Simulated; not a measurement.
# BaTiO3: response to strain

Aim: deform BaTiO3 (equal xy, yz and zx engineering shear strains of +1 %) and compute stress, forces and field gradients with LAPW, PAW and all-electron datasets made for the crystal.

Program: an electronic-structure code. Level of theory: DFT PBE, scalar-relativistic. These are calculated values, not measurements.

**1. The system as given**

Symmetry: R3m, No. 160, trigonal system. Conventional cell: a = 5.655 Å, b = 5.655 Å, c = 6.953 Å, α = 90.00°, β = 90.00°, γ = 120.00°. Ba (site symmetry 3m) is surrounded by 12 O at 2.79 to 2.88 Å. Around Ti (site symmetry 3m) lie 6 O at 1.88 to 2.14 Å. O (site symmetry m) is surrounded by 2 Ti at 1.88 to 2.14 Å.

As a file:

```
CELL_PARAMETERS angstrom
2.82767 1.63255 2.31773
-2.82767 1.63255 2.31773
0.00000 -3.26511 2.31773
ATOMIC_POSITIONS crystal
Ba 0.00000 0.00000 0.00000
Ti 0.51400 0.51400 0.51400
O 0.49160 0.49160 0.98150
O 0.49160 0.98150 0.49160
O 0.98150 0.49160 0.49160
```

Atoms are numbered in the order of the input: Ba1, Ti2, O3, O4, O5.

**2. The deformed structure**

Space group R3m before, P1 after.

**3. Full-potential LAPW**

input.yaml

```yaml
crystal:
  lattice:
    - [2.8474195904, 1.6582819707, 2.3400327236]
    - [-2.8079167246, 1.6300052892, 2.3117560421]
    - [-0.0047368917, -3.2535212858, 2.3014060583]
  atoms:
    - { symbol: Ba, position: [0.0, 0.0, 0.0] }
    - { symbol: Ti, position: [0.514, 0.514, 0.514] }
    - { symbol: O, position: [0.4916, 0.4916, 0.9815] }
    - { symbol: O, position: [0.4916, 0.9815, 0.4916] }
    - { symbol: O, position: [0.9815, 0.4916, 0.4916] }
kpoints:
  mp_grid: { grid: [9, 9, 9] }
  band_path:
    path:
      - [0.0, 0.0, 0.0]
      - [0.0, 0.0, -0.5]
      - [-0.5, 0.0, 0.0]
      - [0.0, 0.0, 0.0]
      - [0.0, 0.5, 0.0]
      - [0.5, 0.5, 0.5]
      - [0.0, 0.0, 0.0]
      - [0.5, 0.5, 0.0]
      - [0.0, 0.5, 0.5]
    npoints: 5
scf:
  occupations: { method: fermi_dirac, width: 0.05 }
hamiltonian:
  xc: pbe
  pseudopotentials: { kind: all_electron, lapw: { basis_error: 0.001 } }
output:
  forces: true
  stress: true
  eigenvalues: true
```

Launch:

```
> dft run input.yaml --threads 2 --pin off --max-ram 6144MiB --backend cpu --events-out ev --progress --plain --runs-dir out
```

Output:

```text
LAPW: plane waves up to 10.799 Å⁻¹, error target 1.0e-3 eV per atom; small_component_spin mean_spin; O in spheres of 0.871 Å, 8 of its electrons in bands, Dirac shells []; Ti in spheres of 0.996 Å, 20 of its electrons in bands, Dirac shells []; Ba in spheres of 1.095 Å, 28 of its electrons in bands, Dirac shells []
Engine: dft
Pseudopotentials: kind: all_electron
Pseudopotential: Ba, LAPW, valence charge 28, Koelling and Harmon's equation, gaussian nucleus
Pseudopotential: Ti, LAPW, valence charge 20, Koelling and Harmon's equation, gaussian nucleus
Pseudopotential: O, LAPW, valence charge 8, Koelling and Harmon's equation, gaussian nucleus
Functional definition: PBE
  parameter kappa = 0.804
  parameter beta = 0.06672455060314922
  exchange = pbe_x(kappa = kappa, mu = beta*pi^2/3)
  correlation = pbe_c(beta = beta)
Crystal: 5 atoms, lattice volume = 64.192 Å³
Basis set: ecut = 444.3116327683801 eV, 1357 PW (Γ), exchange–correlation at level 2
Bands: 44, of which v1, the nominal top of the filled ones, is band 36 counted from 1 (35 counted from 0)
Symmetry: 1 space group operations
Space group: P1 (ITA 1), of the structure as read, at distance tolerance 4.0e-5 Å
k-points: 365 of 729 (time reversal used)
Non-local potential: Ba, projectors of the file, none
Non-local potential: Ti, projectors of the file, none
Non-local potential: O, projectors of the file, none
Initial density: superposition of atomic densities (chi_scale 0.1, normalization cell, long waves kept (reshape's long-wave potential 0.00 eV rms))
Initial wavefunctions: plane waves of lowest kinetic energy (no species holds an atomic orbital)
Functional: x = pbe(κ = 0.804, μ = 0.2195149727645171), c = pbe(β = 0.06672455060314922)
iter 1 solved again at ethr=2.08e-2 eV; its pass at ethr=1.00e-1 eV (dr2=1.50e1 eV) is discarded
SCF iter   1: F=—  HF=-250765.024681 eV  |F-HF|=—  |Δ(HF+E_count)|=         —  Δρ=1.41e-1  dr2=1.50e1  ethr=2.08e-2  ⟨swp⟩=2.0  Hψ=104254  notcnv=0
preconditioner: auto → Resta (q_TF=auto, 2.781 Å⁻¹)  ε∞=3.3  [insulator: Δε(μ)=6.363 eV  Ē_g=18.899 eV  σ=0.050 eV  W_gap=1.00  n_scr=26 (ndim 8)  ℏωp=28.6 eV  f_vac=0.000  D(μ)=0.00/eV (n_scr^D=0)  ε∞_Penn≈3.3]
SCF iter   2: F=—  HF=-250760.951047 eV  |F-HF|=—  |Δ(HF+E_count)|=    4.07e0  Δρ=8.68e-2  dr2=6.55e0  ethr=2.08e-2  ⟨swp⟩=3.0  Hψ=54756  notcnv=0
SCF iter   3: F=—  HF=-250759.181164 eV  |F-HF|=—  |Δ(HF+E_count)|=    1.77e0  Δρ=4.59e-2  dr2=1.71e0  ethr=9.10e-3  ⟨swp⟩=3.0  Hψ=50457  notcnv=0
SCF iter   4: F=—  HF=-250758.830089 eV  |F-HF|=—  |Δ(HF+E_count)|=         —  Δρ=1.71e-2  dr2=2.27e-1  ethr=2.37e-3  ⟨swp⟩=3.0  Hψ=52157  notcnv=0
the basis was enlarged: its passes take 2.7 MiB over the memory plan, 2 of 2 planned eigensolver slots
SCF iter   5: F=—  HF=-250758.869993 eV  |F-HF|=—  |Δ(HF+E_count)|=   3.99e-2  Δρ=1.25e-2  dr2=1.48e-1  ethr=3.15e-4  ⟨swp⟩=3.0  Hψ=53586  notcnv=0
SCF iter   6: F=—  HF=-250758.833648 eV  |F-HF|=—  |Δ(HF+E_count)|=   3.63e-2  Δρ=5.33e-3  dr2=2.60e-2  ethr=2.05e-4  ⟨swp⟩=2.0  Hψ=50693  notcnv=0
iter 7 solved again at ethr=2.79e-6 eV; its pass at ethr=3.61e-5 eV (dr2=2.01e-3 eV) is discarded
SCF iter   7: F=—  HF=-250758.825877 eV  |F-HF|=—  |Δ(HF+E_count)|=   7.77e-3  Δρ=1.49e-3  dr2=2.01e-3  ethr=2.79e-6  ⟨swp⟩=2.0  Hψ=83307  notcnv=0
SCF iter   8: F=—  HF=-250758.825263 eV  |F-HF|=—  |Δ(HF+E_count)|=   6.14e-4  Δρ=3.63e-4  dr2=1.30e-4  ethr=2.79e-6  ⟨swp⟩=2.2  Hψ=49056  notcnv=0
SCF iter   9: F=—  HF=-250758.825254 eV  |F-HF|=—  |Δ(HF+E_count)|=   8.32e-6  Δρ=5.06e-5  dr2=1.87e-6  ethr=1.80e-7  ⟨swp⟩=2.1  Hψ=48939  notcnv=0
SCF iter  10: F=-250758.825254 eV  HF=-250758.825254 eV  |F-HF|=1.63e-8  |Δ(HF+E_count)|=   3.18e-7  Δρ=1.06e-5  dr2=8.63e-8  ethr=2.59e-9  ⟨swp⟩=3.0  Hψ=53868  notcnv=0
SCF 1 converged in 10 iterations: F = -250758.825254 eV  dr2 = 8.63e-8
NSCF: frozen V_eff on 41 k-points
SCF converged after 10 iterations
Free energy (F): -250758.825254 eV
Harris-Foulkes:  -250758.825254 eV  (|F-HF|=1.63e-8)
Internal energy: -250758.825254 eV  (E = F + TS)
E sigma→0 (E₀):  -250758.825254 eV
Fermi energy:    13.410695 eV
--- Per-component energies (eV) ---
  E_band       = -8683.099747
  E_kinetic    = 265482.882115
  E_xc         = -7243.879821
  E_electrostatic = -508997.827548  (all electrons and nuclei)
  E_smearing   = -0.000000  (= −TS)
  E_closure    = 0.000000  (closes the sum)
  E_atoms      = -250719.731630  (free atoms, spherical and without spin; not in F)
  Σ components = -250758.825254   (vs F -250758.825254, Δ=0.00e0)
  Basis errors (estimates in eV, not in F): energy 5.9e-4 per atom: plane waves 5.5e-4 (3.2e-4 summed), levels above the bands 6.7e-66, relativity 1.5e-7, radial functions 4.6e-5, core shells 2.0e-7; eigenvalues (radial functions only) 3.7e-6; not estimated: angular momenta, meshes, grids; target (lapw.basis_error) 1.0e-3; muffin-tin radii O 0.871 Å, Ti 0.996 Å, Ba 1.095 Å
--- Forces (eV/Å), atoms counted from 1 ---
  atom   1  Ba     0.00787035     0.00375862     0.09280159
  atom   2  Ti     0.12943629     0.08585961    -0.06283447
  atom   3  O      0.01291198    -0.23854208     0.01235502
  atom   4  O     -0.20882280     0.12563366     0.01450995
  atom   5  O      0.05860419     0.02328921    -0.05691333
  max |Σ_I F_I| component: 8.12e-5 eV/Å
--- Stress (GPa, compression-positive) ---
        5.226589      -1.047126      -0.930981
       -1.047126       5.071522      -1.007426
       -0.930981      -1.007426       4.880512
  P = ⅓ Tr σ = 5.0595 GPa (50.595 kbar)
--- Band table (eV; the first three rows and the last of 365) ---
  k-point 0: bands = ["-518.7191", "-491.6807", "-491.6802", "-491.6366", "-425.9595", "-425.9512", "-425.9478", "-222.0214", "-159.1448", "-159.1437", "-159.1432", "-67.9335", "-67.9330", "-67.9319", "-67.9309", "-67.9305", "-44.0211", "-20.2977", "-20.2946", "-20.2831", "-12.4460", "-4.5938", "-3.9584", "-3.8969", "2.3334", "2.3821", "2.3841", "9.9842", "10.0207", "10.0241", "10.8601", "10.9003", "11.1072", "11.7139", "11.8282", "11.8551", "14.5799", "14.5966", "14.7291", "16.6600", "16.7690", "17.3050", "17.4468", "19.6447"]
  k-point 1: bands = ["-518.7191", "-491.6807", "-491.6802", "-491.6366", "-425.9595", "-425.9512", "-425.9478", "-222.0214", "-159.1448", "-159.1437", "-159.1432", "-67.9335", "-67.9330", "-67.9319", "-67.9309", "-67.9305", "-44.0209", "-20.3024", "-20.2963", "-20.2829", "-12.4318", "-4.5940", "-3.9504", "-3.8975", "2.3527", "2.4026", "2.4294", "9.7948", "9.9606", "9.9937", "10.7320", "10.7475", "11.0359", "11.4847", "11.7926", "11.8178", "14.6063", "14.7791", "14.8339", "16.6803", "17.0681", "17.5379", "17.6761", "19.9466"]
  k-point 2: bands = ["-518.7191", "-491.6807", "-491.6802", "-491.6366", "-425.9595", "-425.9512", "-425.9478", "-222.0214", "-159.1448", "-159.1437", "-159.1432", "-67.9335", "-67.9329", "-67.9319", "-67.9308", "-67.9305", "-44.0206", "-20.3190", "-20.2958", "-20.2822", "-12.3955", "-4.6317", "-3.9049", "-3.8803", "2.4026", "2.4534", "2.5450", "9.2611", "9.8431", "9.8976", "10.4643", "10.4839", "10.8367", "11.1001", "11.6143", "11.6571", "14.6493", "15.1969", "15.2552", "16.6804", "17.6696", "18.1547", "18.2757", "20.7145"]
  k-point 364: bands = ["-518.7191", "-491.6807", "-491.6802", "-491.6366", "-425.9595", "-425.9512", "-425.9478", "-222.0214", "-159.1448", "-159.1437", "-159.1432", "-67.9335", "-67.9329", "-67.9319", "-67.9309", "-67.9305", "-44.0200", "-20.3294", "-20.3014", "-20.2990", "-12.3175", "-4.7292", "-3.9066", "-3.6726", "2.4147", "2.5764", "2.6974", "8.4174", "9.3370", "9.5542", "9.6977", "9.9836", "10.8401", "11.0014", "11.1804", "11.2702", "15.0610", "15.9109", "15.9867", "17.2120", "18.6046", "19.4278", "20.0671", "21.0048"]
```

Wall time 11 min (2 threads of Arm Neoverse V1, shared host); peak memory 2.9 GiB.

This run gives: pressure 5.06 GPa; gap 2.38 eV, indirect from R2 to Γ; largest force 0.244 eV/Å.

(Part 1 of 2 ends here.)
